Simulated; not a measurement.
# AlRu: a test of stability by relaxation and further scans, part 2 of 4

The task, for AlRu: break the symmetry and see whether a relaxation comes back.

DFT PBE, scalar-relativistic, plane waves, PAW. The steps go on from the part before.

## (5) Relaxation of the disturbed structure

File input.yaml:

```yaml
crystal:
  lattice:
    - [2.9878160756, 0.0228650776, -0.0077376987]
    - [0.0228650776, 3.0098627912, 0.0198863244]
    - [-0.0077376987, 0.0198863244, 3.002075062]
  atoms:
    - { symbol: Al, position: [0.0554233016, 0.057024773, -0.1274970239] }
    - { symbol: Ru, position: [0.4445766984, 0.442975227, 0.6274970239] }
basis:
  ecutwfc: 420
kpoints:
  mp_grid: { grid: [12, 12, 12] }
hamiltonian:
  xc: pbe
scf:
  occupations: { method: gaussian, width: 0.15 }
output:
  forces: true
  stress: true
  eigenvalues: true
relax:
  adjacent_minimum: "off"
  f_tol: 0.01
  max_steps: 80
  cell: { stress_tol: 0.1 }
```

Run with:

```
dft run input.yaml --threads 1 --pin off --max-ram 2560MiB --backend cpu --events-out ev --progress --plain --runs-dir out
```

The program printed:

```text
Warning: RAYON_NUM_THREADS=1 ignored (pool sized by the plan → 1); use --threads N
Engine: dft, x86_64-unknown-linux-gnu
Pseudopotentials: kind: paw
Pseudopotential: Al, paw, valence charge 3, recommended cutoff 420 eV (normal), Al.paw
Pseudopotential: Ru, paw, valence charge 16, recommended cutoff 420 eV (normal), Ru.paw
Functional definition: PBE
  parameter kappa = 0.804
  parameter beta = 0.06672455060314922
  exchange = pbe_x(kappa = kappa, mu = beta*pi^2/3)
  correlation = pbe_c(beta = beta)
Crystal: 2 atoms, lattice volume = 26.994 Å³
Basis set: ecut = 420 eV, 501 PW (Γ), exchange–correlation on 40×48×48 points (8 copies of the dense FFT grid, shifted against one another)
Bands: 14, of which v1, the nominal top of the filled ones, is band 10 counted from 1 (9 counted from 0)
Symmetry: 1 space group operations
Space group: P1 (ITA 1), of the structure as read, at distance tolerance 3.0e-5 Å
k-points: 868 of 1728 (time reversal used)
Non-local potential: Al, projectors of the file, l = 0: 2, l = 1: 2, l = 2: 1
Non-local potential: Ru, projectors of the file, l = 0: 3, l = 1: 2, l = 2: 2, l = 3: 1
PAW form: soft (Blöchl's): semilocal exchange-correlation on the pseudo side does not see the compensation charge
PAW one-centre angular grid: Al, 110 points (default); XC on 64 Gauss nodes
PAW one-centre angular grid: Ru, 590 points (default); XC on 64 Gauss nodes
Initial density: superposition of atomic densities (neutral atoms: chi_scale 0, normalization atom), corrected by the library's trained network
Initial wavefunctions: pseudopotential atomic-orbital guess
Functional: x = pbe(κ = 0.804, μ = 0.2195149727645171), c = pbe(β = 0.06672455060314922)
SCF iter   1: F=—  HF=-6412.621470 eV  |F-HF|=—  |Δ(HF+E_count)|=         —  Δρ=7.86e-3  dr2=8.54e-3  ethr=1.77e-3  ⟨swp⟩=5.0  Hψ=70189  notcnv=0
preconditioner: auto → none  [metal: Δε(μ)=0.002 eV  Ē_g=9.287 eV  σ=0.150 eV  W_gap=0.01  n_scr=6 (ndim 8)  ℏωp=23.7 eV  f_vac=0.000  D(μ)=1.77/eV (n_scr^D=18)  sad-step TF]
SCF iter   2: F=—  HF=-6412.621544 eV  |F-HF|=—  |Δ(HF+E_count)|=   7.41e-5  Δρ=4.08e-3  dr2=2.72e-3  ethr=4.49e-5  ⟨swp⟩=1.1  Hψ=19474  notcnv=0
SCF iter   3: F=—  HF=-6412.620118 eV  |F-HF|=—  |Δ(HF+E_count)|=   1.43e-3  Δρ=4.87e-4  dr2=5.31e-5  ethr=1.43e-5  ⟨swp⟩=2.1  Hψ=20140  notcnv=0
SCF iter   4: F=—  HF=-6412.620053 eV  |F-HF|=—  |Δ(HF+E_count)|=   6.54e-5  Δρ=1.67e-4  dr2=6.64e-6  ethr=2.79e-7  ⟨swp⟩=2.2  Hψ=18072  notcnv=0
SCF iter   5: F=—  HF=-6412.620051 eV  |F-HF|=—  |Δ(HF+E_count)|=   1.79e-6  Δρ=5.08e-5  dr2=5.52e-7  ethr=3.50e-8  ⟨swp⟩=2.5  Hψ=18083  notcnv=0
SCF iter   6: F=-6412.620051 eV  HF=-6412.620051 eV  |F-HF|=2.31e-8  |Δ(HF+E_count)|=   1.30e-7  Δρ=1.25e-5  dr2=3.77e-8  ethr=5.26e-10  ⟨swp⟩=5.4  Hψ=55695  notcnv=0
SCF 1 converged in 6 iterations: F = -6412.620051 eV  dr2 = 3.77e-8
relax step   1: F+E_penalty+E_count = -6412.62005093 eV  Δ(F+E_penalty+E_count) = +0.000e0 eV  max|allowed force component| = 1.029e1 eV/Å  Δτ_max = 0.0000 Å  P = +69.187 GPa  Ω = 26.994 Å³  (6 SCF iters, dr2 threshold 1.00e-7 eV, accepted)
Crystal: 2 atoms, lattice volume = 27.868 Å³
Basis set: ecut = 420 eV, 535 PW (Γ), exchange–correlation on 40×48×48 points (8 copies of the dense FFT grid, shifted against one another)
Initial density: handed on by an earlier stage of this run
Initial wavefunctions: those handed on with the density
iter 1 solved again at ethr=2.46e-3 eV; its pass at ethr=3.10e-3 eV (dr2=4.67e-1 eV) is discarded
SCF iter   1: F=—  HF=-6416.586631 eV  |F-HF|=—  |Δ(HF+E_count)|=         —  Δρ=4.64e-2  dr2=4.66e-1  ethr=2.46e-3  ⟨swp⟩=1.0  Hψ=82876  notcnv=0
preconditioner: auto → none  [metal: Δε(μ)=0.002 eV  Ē_g=8.657 eV  σ=0.150 eV  W_gap=0.01  n_scr=6 (ndim 8)  ℏωp=23.3 eV  f_vac=0.000  D(μ)=1.62/eV (n_scr^D=18)]
SCF iter   2: F=—  HF=-6416.492665 eV  |F-HF|=—  |Δ(HF+E_count)|=   9.40e-2  Δρ=1.70e-2  dr2=3.48e-2  ethr=2.45e-3  ⟨swp⟩=3.0  Hψ=20276  notcnv=0
SCF iter   3: F=—  HF=-6416.490970 eV  |F-HF|=—  |Δ(HF+E_count)|=   1.70e-3  Δρ=4.82e-3  dr2=2.20e-3  ethr=1.83e-4  ⟨swp⟩=1.4  Hψ=17550  notcnv=0
SCF iter   4: F=—  HF=-6416.491215 eV  |F-HF|=—  |Δ(HF+E_count)|=   2.45e-4  Δρ=5.78e-4  dr2=5.18e-5  ethr=1.16e-5  ⟨swp⟩=2.1  Hψ=18200  notcnv=0
SCF iter   5: F=—  HF=-6416.491278 eV  |F-HF|=—  |Δ(HF+E_count)|=   6.36e-5  Δρ=1.29e-4  dr2=2.02e-6  ethr=2.73e-7  ⟨swp⟩=2.3  Hψ=18609  notcnv=0
SCF iter   6: F=-6416.491278 eV  HF=-6416.491278 eV  |F-HF|=2.54e-8  |Δ(HF+E_count)|=   3.46e-8  Δρ=2.73e-5  dr2=9.71e-8  ethr=1.05e-9  ⟨swp⟩=5.1  Hψ=55599  notcnv=0
SCF 2 converged in 6 iterations: F = -6416.491278 eV  dr2 = 9.71e-8
relax step   2: F+E_penalty+E_count = -6416.49127822 eV  Δ(F+E_penalty+E_count) = -3.871e0 eV  max|allowed force component| = 3.229e0 eV/Å  Δτ_max = 0.1955 Å  P = +12.377 GPa  Ω = 27.868 Å³  energy of the carried Pulay correction = -4.857e-4 eV  (6 SCF iters, dr2 threshold 2.00e-7 eV, accepted)
Crystal: 2 atoms, lattice volume = 26.754 Å³
Basis set: ecut = 420 eV, 505 PW (Γ), exchange–correlation on 40×48×48 points (8 copies of the dense FFT grid, shifted against one another)
iter 1 solved again at ethr=8.65e-4 eV; its pass at ethr=3.10e-3 eV (dr2=1.64e-1 eV) is discarded
SCF iter   1: F=—  HF=-6417.303481 eV  |F-HF|=—  |Δ(HF+E_count)|=         —  Δρ=3.36e-2  dr2=1.64e-1  ethr=8.65e-4  ⟨swp⟩=1.0  Hψ=85688  notcnv=0
preconditioner: auto → none  [metal: Δε(μ)=0.004 eV  Ē_g=8.882 eV  σ=0.150 eV  W_gap=0.02  n_scr=6 (ndim 8)  ℏωp=23.8 eV  f_vac=0.000  D(μ)=1.50/eV (n_scr^D=18)]
SCF iter   2: F=—  HF=-6417.274452 eV  |F-HF|=—  |Δ(HF+E_count)|=   2.90e-2  Δρ=1.44e-2  dr2=1.67e-2  ethr=8.61e-4  ⟨swp⟩=2.9  Hψ=19660  notcnv=0
SCF iter   3: F=—  HF=-6417.274275 eV  |F-HF|=—  |Δ(HF+E_count)|=   1.77e-4  Δρ=3.58e-3  dr2=9.62e-4  ethr=8.78e-5  ⟨swp⟩=2.0  Hψ=18428  notcnv=0
SCF iter   4: F=—  HF=-6417.274366 eV  |F-HF|=—  |Δ(HF+E_count)|=   9.10e-5  Δρ=5.52e-4  dr2=3.16e-5  ethr=5.06e-6  ⟨swp⟩=2.6  Hψ=19651  notcnv=0
SCF iter   5: F=—  HF=-6417.274372 eV  |F-HF|=—  |Δ(HF+E_count)|=   6.27e-6  Δρ=9.81e-5  dr2=9.25e-7  ethr=1.66e-7  ⟨swp⟩=2.1  Hψ=16450  notcnv=0
SCF iter   6: F=-6417.274372 eV  HF=-6417.274372 eV  |F-HF|=1.35e-10  |Δ(HF+E_count)|=   1.53e-7  Δρ=2.09e-5  dr2=3.69e-8  ethr=1.05e-9  ⟨swp⟩=5.0  Hψ=55766  notcnv=0
SCF 3 converged in 6 iterations: F = -6417.274372 eV  dr2 = 3.69e-8
relax step   3: F+E_penalty+E_count = -6417.27437240 eV  Δ(F+E_penalty+E_count) = -7.831e-1 eV  max|allowed force component| = 1.157e0 eV/Å  Δτ_max = 0.1739 Å  P = +6.424 GPa  Ω = 26.754 Å³  energy of the carried Pulay correction = +1.366e-4 eV  (6 SCF iters, dr2 threshold 2.00e-7 eV, accepted)
Crystal: 2 atoms, lattice volume = 27.321 Å³
Basis set: ecut = 420 eV, 515 PW (Γ), exchange–correlation on 40×48×48 points (8 copies of the dense FFT grid, shifted against one another)
iter 1 solved again at ethr=2.76e-4 eV; its pass at ethr=3.10e-3 eV (dr2=5.24e-2 eV) is discarded
SCF iter   1: F=—  HF=-6417.492789 eV  |F-HF|=—  |Δ(HF+E_count)|=         —  Δρ=1.96e-2  dr2=5.24e-2  ethr=2.76e-4  ⟨swp⟩=1.0  Hψ=76652  notcnv=0
preconditioner: auto → none  [metal: Δε(μ)=0.000 eV  Ē_g=8.715 eV  σ=0.150 eV  W_gap=0.00  n_scr=6 (ndim 8)  ℏωp=23.6 eV  f_vac=0.000  D(μ)=1.49/eV (n_scr^D=18)]
SCF iter   2: F=—  HF=-6417.480983 eV  |F-HF|=—  |Δ(HF+E_count)|=   1.18e-2  Δρ=8.93e-3  dr2=6.15e-3  ethr=2.76e-4  ⟨swp⟩=1.7  Hψ=14934  notcnv=0
SCF iter   3: F=—  HF=-6417.480739 eV  |F-HF|=—  |Δ(HF+E_count)|=   2.44e-4  Δρ=2.17e-3  dr2=3.13e-4  ethr=3.24e-5  ⟨swp⟩=2.0  Hψ=17866  notcnv=0
SCF iter   4: F=—  HF=-6417.480769 eV  |F-HF|=—  |Δ(HF+E_count)|=   2.98e-5  Δρ=3.60e-4  dr2=1.03e-5  ethr=1.65e-6  ⟨swp⟩=2.3  Hψ=20529  notcnv=0
SCF iter   5: F=—  HF=-6417.480707 eV  |F-HF|=—  |Δ(HF+E_count)|=   6.17e-5  Δρ=4.44e-5  dr2=1.55e-7  ethr=5.43e-8  ⟨swp⟩=2.7  Hψ=17361  notcnv=0
SCF iter   6: F=-6417.480707 eV  HF=-6417.480707 eV  |F-HF|=1.96e-9  |Δ(HF+E_count)|=   4.05e-8  Δρ=6.36e-6  dr2=4.34e-9  ethr=8.16e-10  ⟨swp⟩=3.1  Hψ=45811  notcnv=0
the search or the solves at the SCF's close seem to have found levels that the self-consistency loop had missed (the run counts 2). By its estimate they hold under 1e-12 electrons; where the run keeps them, the occupations were computed again with them
SCF 4 converged in 6 iterations: F = -6417.480707 eV  dr2 = 4.34e-9
relax step   4: F+E_penalty+E_count = -6417.48070748 eV  Δ(F+E_penalty+E_count) = -2.063e-1 eV  max|allowed force component| = 1.685e-2 eV/Å  Δτ_max = 0.1085 Å  P = -1.628 GPa  Ω = 27.321 Å³  energy of the carried Pulay correction = -1.834e-4 eV  (6 SCF iters, dr2 threshold 2.00e-7 eV, accepted)
Crystal: 2 atoms, lattice volume = 27.097 Å³
iter 1 solved again at ethr=2.08e-6 eV; its pass at ethr=3.10e-3 eV (dr2=3.95e-4 eV) is discarded
SCF iter   1: F=—  HF=-6417.482157 eV  |F-HF|=—  |Δ(HF+E_count)|=         —  Δρ=1.01e-3  dr2=3.74e-4  ethr=2.08e-6  ⟨swp⟩=2.3  Hψ=72205  notcnv=0
preconditioner: auto → none  [metal: Δε(μ)=0.019 eV  Ē_g=8.784 eV  σ=0.150 eV  W_gap=0.07  n_scr=6 (ndim 8)  ℏωp=23.7 eV  f_vac=0.000  D(μ)=1.47/eV (n_scr^D=18)]
SCF iter   2: F=—  HF=-6417.482077 eV  |F-HF|=—  |Δ(HF+E_count)|=   8.00e-5  Δρ=3.42e-4  dr2=3.48e-5  ethr=1.97e-6  ⟨swp⟩=1.9  Hψ=15526  notcnv=0
SCF iter   3: F=—  HF=-6417.482010 eV  |F-HF|=—  |Δ(HF+E_count)|=   6.70e-5  Δρ=6.97e-5  dr2=1.39e-6  ethr=1.83e-7  ⟨swp⟩=1.6  Hψ=14198  notcnv=0
iter 4 did not close the SCF: its close was put off for the readings that it lacked (scf_convergence_deferred on its scf_iter line)
SCF iter   4: F=-6417.482010 eV  HF=-6417.482010 eV  |F-HF|=4.04e-9  |Δ(HF+E_count)|=   2.96e-7  Δρ=9.26e-6  dr2=6.99e-9  ethr=7.31e-9  ⟨swp⟩=2.4  Hψ=17825  notcnv=0
iter 5 did not close the SCF: its close was put off for the readings that it lacked (scf_convergence_deferred on its scf_iter line)
SCF iter   5: F=-6417.482010 eV  HF=-6417.482010 eV  |F-HF|=7.19e-11  |Δ(HF+E_count)|=   4.36e-9  Δρ=2.35e-6  dr2=7.05e-10  ethr=3.68e-11  ⟨swp⟩=2.0  Hψ=19055  notcnv=0
SCF iter   6: F=-6417.482010 eV  HF=-6417.482010 eV  |F-HF|=1.46e-11  |Δ(HF+E_count)|=  1.54e-10  Δρ=3.83e-7  dr2=2.29e-11  ethr=3.71e-12  ⟨swp⟩=1.9  Hψ=33929  notcnv=0
SCF 5 converged in 6 iterations: F = -6417.482010 eV  dr2 = 2.29e-11
relax step   5: F+E_penalty+E_count = -6417.48200997 eV  Δ(F+E_penalty+E_count) = -1.302e-3 eV  max|allowed force component| = 1.102e-3 eV/Å  Δτ_max = 0.0011 Å  P = +0.020 GPa  Ω = 27.097 Å³  energy of the carried Pulay correction = -5.765e-5 eV  (6 SCF iters, dr2 threshold 2.00e-7 eV, accepted)
Basis set: ecut = 420 eV, 515 PW (Γ), exchange–correlation on 48×48×48 points (8 copies of the dense FFT grid, shifted against one another)
Initial wavefunctions: pseudopotential atomic-orbital guess (no wavefunctions were taken with the density)
iter 1 solved again at ethr=8.76e-9 eV; its pass at ethr=3.10e-3 eV (dr2=1.66e-6 eV) is discarded
SCF iter   1: F=—  HF=-6417.482083 eV  |F-HF|=—  |Δ(HF+E_count)|=         —  Δρ=4.10e-5  dr2=4.70e-8  ethr=8.76e-9  ⟨swp⟩=3.0  Hψ=95464  notcnv=0
preconditioner: auto → none  [metal: Δε(μ)=0.019 eV  Ē_g=8.787 eV  σ=0.150 eV  W_gap=0.07  n_scr=6 (ndim 8)  ℏωp=23.7 eV  f_vac=0.000  D(μ)=1.47/eV (n_scr^D=18)]
SCF iter   2: F=—  HF=-6417.482063 eV  |F-HF|=—  |Δ(HF+E_count)|=   2.01e-5  Δρ=1.83e-5  dr2=6.81e-9  ethr=2.47e-10  ⟨swp⟩=2.3  Hψ=18806  notcnv=0
SCF iter   3: F=—  HF=-6417.482063 eV  |F-HF|=—  |Δ(HF+E_count)|=   7.87e-8  Δρ=3.81e-6  dr2=2.75e-10  ethr=3.58e-11  ⟨swp⟩=2.3  Hψ=18304  notcnv=0
iter 4 did not close the SCF: its close was put off for the readings that it lacked (scf_convergence_deferred on its scf_iter line)
SCF iter   4: F=-6417.482063 eV  HF=-6417.482063 eV  |F-HF|=3.82e-11  |Δ(HF+E_count)|=   4.02e-9  Δρ=3.97e-7  dr2=6.26e-12  ethr=1.45e-12  ⟨swp⟩=2.3  Hψ=18042  notcnv=0
iter 5 did not close the SCF: its close was put off for the readings that it lacked (scf_convergence_deferred on its scf_iter line)
SCF iter   5: F=-6417.482063 eV  HF=-6417.482063 eV  |F-HF|=9.09e-13  |Δ(HF+E_count)|=  3.82e-11  Δρ=6.56e-8  dr2=4.50e-13  ethr=1.00e-12  ⟨swp⟩=1.0  Hψ=12152  notcnv=0
iter 6 did not close the SCF: its close was put off for the readings that it lacked (scf_convergence_deferred on its scf_iter line)
SCF iter   6: F=-6417.482063 eV  HF=-6417.482063 eV  |F-HF|=1.82e-12  |Δ(HF+E_count)|=  1.82e-12  Δρ=6.39e-9  dr2=3.59e-15  ethr=1.00e-12  ⟨swp⟩=1.0  Hψ=12152  notcnv=0
iter 7 did not close the SCF: its close was put off for the readings that it lacked (scf_convergence_deferred on its scf_iter line)
SCF iter   7: F=-6417.482063 eV  HF=-6417.482063 eV  |F-HF|=9.09e-13  |Δ(HF+E_count)|=  9.09e-13  Δρ=1.60e-9  dr2=3.32e-16  ethr=1.00e-12  ⟨swp⟩=1.0  Hψ=12152  notcnv=0
SCF iter   8: F=-6417.482063 eV  HF=-6417.482063 eV  |F-HF|=0.00e0  |Δ(HF+E_count)|=  9.09e-13  Δρ=3.74e-10  dr2=1.58e-17  ethr=1.00e-12  ⟨swp⟩=1.4  Hψ=28358  notcnv=0
SCF 6 converged in 8 iterations: F = -6417.482063 eV  dr2 = 1.58e-17
relax step   6: F+E_penalty+E_count = -6417.48206317 eV  Δ(F+E_penalty+E_count) = -5.320e-5 eV  max|allowed force component| = 1.103e-3 eV/Å  Δτ_max = 0.0000 Å  P = -0.002 GPa  Ω = 27.097 Å³  stress off target by 2.42e-2 GPa  SCF on the basis re-selected at this cell (its energy is not comparable with the rows above)  (8 SCF iters)
basis re-selected at this cell: Δ(F+E_penalty+E_count) = -5.320e-5 eV, ΔP = -0.022 GPa vs the last step (what re-selecting the basis moved, of the pressure what is left beyond the Pulay correction that the steps carried, after the strain that the cell walked since its last selection, with what the two solves' SCF thresholds leave and, on support functions, any second-order correction that the steps lacked; it is no measure of the basis error at this ecutwfc). The dense FFT grid was sized anew with the basis: this SCF ran on 24×24×24 points, the steps before it on 20×24×24, so part of this shift can come from that change (see relax.cell in the input reference). This SCF's stress stands 2.42e-2 GPa from its target on what of the cell is left free (relax.cell.stress_tol is 1.00e-1 GPa) and its largest allowed force component is 1.10e-3 eV/Å (relax.f_tol is 1.00e-2 eV/Å): within both
SCF converged after 8 iterations
Free energy (F): -6417.482063 eV
Harris-Foulkes:  -6417.482063 eV  (|F-HF|=0.00e0)
Internal energy: -6417.465557 eV  (E = F + TS)
E sigma→0 (E₀):  -6417.473810 eV
Entropy (-TS):   -0.016507 eV (-8.253 meV/atom)
Fermi energy:    15.870349 eV
--- Per-component energies (eV) ---
  E_band       = -123.855289
  E_kinetic    = 542.612137
  E_local      = -1809.398675  (includes V_loc(G=0)·N_el)
  E_nonlocal   = 354.527897
  E_hartree    = 642.814176
  E_xc         = -231.994519
  E_vxc        = -270.419389  (∫ρ·V_xc dr)
  E_paw        = -3929.157810  (= ΣΔE_a)
  E_vpaw       = -226.805441  (= ΣTr[D̂ρ^β])
  E_aug_tail   = -0.000170  (compensation charges beyond the density's cutoff)
  E_ewald      = -1986.868593
  E_smearing   = -0.016507  (= −TS)
  E_closure    = 0.000000  (closes the sum)
  Σ components = -6417.482063   (vs F -6417.482063, Δ=0.00e0)
--- Forces (eV/Å), atoms counted from 1 ---
  atom   1  Al    -0.00021440     0.00009014    -0.00110322
  atom   2  Ru     0.00021440    -0.00009013     0.00110321
  max |Σ_I F_I| component: 1.34e-8 eV/Å
--- Stress (GPa, compression-positive) ---
        0.002277      -0.013005       0.011473
       -0.013005      -0.000132       0.008308
        0.011473       0.008308      -0.008167
  P = ⅓ Tr σ = -0.0020 GPa (-0.020 kbar)
--- Band table (eV; the first three rows and the last of 868) ---
  k-point 0: bands = ["-55.9133", "-25.8650", "-25.8650", "-25.8649", "6.2925", "12.3810", "12.3810", "16.0534", "16.0537", "16.0542", "21.9053", "21.9067", "21.9071", "26.7424"]
  k-point 1: bands = ["-55.9123", "-25.8786", "-25.8638", "-25.8638", "6.4240", "12.4249", "12.4271", "15.8913", "15.8918", "16.0700", "21.2715", "22.1695", "22.1700", "26.4538"]
  k-point 2: bands = ["-55.9096", "-25.9154", "-25.8608", "-25.8607", "6.8108", "12.5047", "12.5570", "15.4984", "15.4990", "16.1142", "20.0402", "22.8650", "22.8654", "25.7304"]
  k-point 867: bands = ["-55.8698", "-26.0182", "-26.0182", "-26.0181", "11.3193", "11.3197", "11.3198", "17.4784", "17.4788", "18.3913", "19.9840", "19.9858", "19.9864", "24.3019"]
--- Relaxed structure (5 steps of the walk, 5 accepted, 1 SCFs on fresh bases) ---
  F+E_penalty+E_count = -6417.48206317 eV   max|allowed force component| = 1.103e-3 eV/Å   (the final SCF, on the basis selected at the relaxed cell)
  cell:  # Å, volume = 27.0967 Å³
    - [3.0035038029459407, 0.00015623962968633125, -0.00013857052390096793]
    - [0.00015589260946867933, 3.0035455002889617, -9.981415941391278e-5]
    - [-0.0001369593672018764, -9.983609159240278e-5, 3.003684725364124]
  atoms:
    - { symbol: Al, position: [4.801469484367985e-6, -2.027000933559979e-6, 2.4751562008202984e-5] }
    - { symbol: Ru, position: [0.4999951985305157, 0.5000020270009338, 0.49997524843799185] }
```

It took 6.3 min on 1 thread of Intel Xeon at 2.50GHz (Skylake/Cascade Lake), shared host; peak memory 0.7 GiB.

Relaxation path:

| step | E - E(step 1) (eV/cell) | largest force component (eV/Å) | pressure (GPa) | volume (Å³) |
| --- | --- | --- | --- | --- |
| 1 | 0.0000 | 10.2935 | 69.19 | 26.99 |
| 2 | -3.8712 | 3.2292 | 12.38 | 27.87 |
| 3 | -4.6543 | 1.1566 | 6.42 | 26.75 |
| 4 | -4.8607 | 0.0169 | -1.63 | 27.32 |
| 5 | -4.8620 | 0.0011 | 0.02 | 27.10 |
| 6 | -4.8620 | 0.0011 | 0.00 | 27.10 |

Step 1 is the start. Step 6 repeats the geometry before it on a plane-wave basis chosen anew for that cell, so its energy need not be comparable with the rows above.

|  | before | after | change |
| --- | --- | --- | --- |
| a (Å) | 2.988 | 3.004 | +0.5 % |
| b (Å) | 3.010 | 3.004 | -0.2 % |
| c (Å) | 3.002 | 3.004 | +0.1 % |
| α (°) | 89.24 | 90.00 | +0.9 % |
| β (°) | 90.29 | 90.01 | -0.3 % |
| γ (°) | 89.13 | 89.99 | +1.0 % |
| volume (Å³/atom) | 13.50 | 13.55 | +0.4 % |
| shortest distance (Å) | 1.808 | 2.601 | +43.8 % |
| space group (0.01 Å) | P1 | Pm-3m | changed |

[end of part 2 of 4]
